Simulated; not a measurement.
Geometry optimisation, DFT PBEsol, scalar-relativistic, plane waves, PAW.

The input (input.yaml):

```yaml
crystal:
  lattice:
    - [5.675802, 0.0, 0.0]
    - [0.0, 5.675802, 0.0]
    - [0.0, 0.0, 20.932653]
  atoms:
    - { symbol: Al, position: [0.0, 0.0, 0.0477723] }
    - { symbol: As, position: [0.25, 0.25, 0.1155587] }
    - { symbol: Al, position: [0.5, 0.5, 0.0477723] }
    - { symbol: As, position: [0.75, 0.75, 0.1155587] }
    - { symbol: Al, position: [0.0, 0.5, 0.1833452] }
    - { symbol: As, position: [0.25, 0.75, 0.2511316] }
    - { symbol: Al, position: [0.5, 0.0, 0.1833452] }
    - { symbol: As, position: [0.75, 0.25, 0.2511316] }
    - { symbol: Al, position: [0.0, 0.0, 0.3189181] }
    - { symbol: As, position: [0.25, 0.25, 0.3867045] }
    - { symbol: Al, position: [0.5, 0.5, 0.3189181] }
    - { symbol: As, position: [0.75, 0.75, 0.3867045] }
    - { symbol: Al, position: [0.0, 0.5, 0.454491] }
    - { symbol: As, position: [0.25, 0.75, 0.5222775] }
    - { symbol: Al, position: [0.5, 0.0, 0.454491] }
    - { symbol: As, position: [0.75, 0.25, 0.5222775] }
    - { symbol: Si, position: [0.2538295, 0.4049495, 0.5848591] }
basis:
  ecutwfc: 420.0
kpoints:
  mp_grid: { grid: [4, 4, 1] }
hamiltonian:
  xc: pbesol
  pseudopotentials: { kind: paw, paw: { folder: soft_1 } }
scf:
  occupations: { method: gaussian, width: 0.05 }
  lower_state_search: "off"
relax:
  f_tol: 0.03
  max_steps: 60
  adjacent_minimum: "off"
  constraints: [{ sites: [0, 1, 2, 3] }]
output:
  write_density: true
  write_potential: true
  elf: true
  volumetric_format: npy
```

Launched with:

```bash
$ dft run input.yaml --threads 4 --pin off --max-ram 10240MiB --backend cpu --events-out ev --progress --plain --runs-dir out
```

**Question.** Where does it end, and by what steps?

**Answer.** It converged. Limits of this set-up: coarse k mesh, slab without dipole correction, PAW files made for another functional. After 9 steps the energy has fallen by 1.424 eV; Si17 moved furthest, 1.53 Å. Joined: As16–Si17 (3.23 → 2.30 Å).

| step | energy less start (eV) | largest force component (eV/Å) | accepted |
| --- | --- | --- | --- |
| 0 | 0.0000 | 0.942 | yes |
| 1 | -0.3448 | 0.668 | yes |
| 2 | -0.5921 | 0.684 | yes |
| 3 | -0.7511 | 0.443 | yes |
| 4 | -0.8846 | 0.516 | yes |
| 5 | -1.0739 | 0.729 | yes |
| 6 | -1.2722 | 0.532 | yes |
| 7 | -1.3869 | 0.233 | yes |
| 8 | -1.4204 | 0.049 | yes |
| 9 | -1.4239 | 0.021 | yes |

```xyz
17
Lattice="5.6758 0.0000 0.0000 0.0000 5.6758 0.0000 0.0000 0.0000 20.9327" Properties=species:S:1:pos:R:3
Al 0.000 0.000 1.000
As 1.419 1.419 2.419
Al 2.838 2.838 1.000
As 4.257 4.257 2.419
Al -0.007 2.832 3.865
As 1.413 4.250 5.268
Al 2.832 -0.005 3.865
As 4.244 1.419 5.271
Al -0.011 -0.006 6.688
As 1.397 1.407 8.124
Al 2.816 2.825 6.706
As 4.247 4.256 8.094
Al -0.048 2.863 9.584
As 1.297 4.392 11.080
Al 2.856 -0.034 9.581
As 4.377 1.310 11.085
Si 2.322 2.337 10.995
```

Whether the end is a true minimum wasn't checked by a vibrational analysis.

Run time: 2.6 min on 4 threads of Arm Neoverse V1 (shared host), peak memory 1.8 GiB.
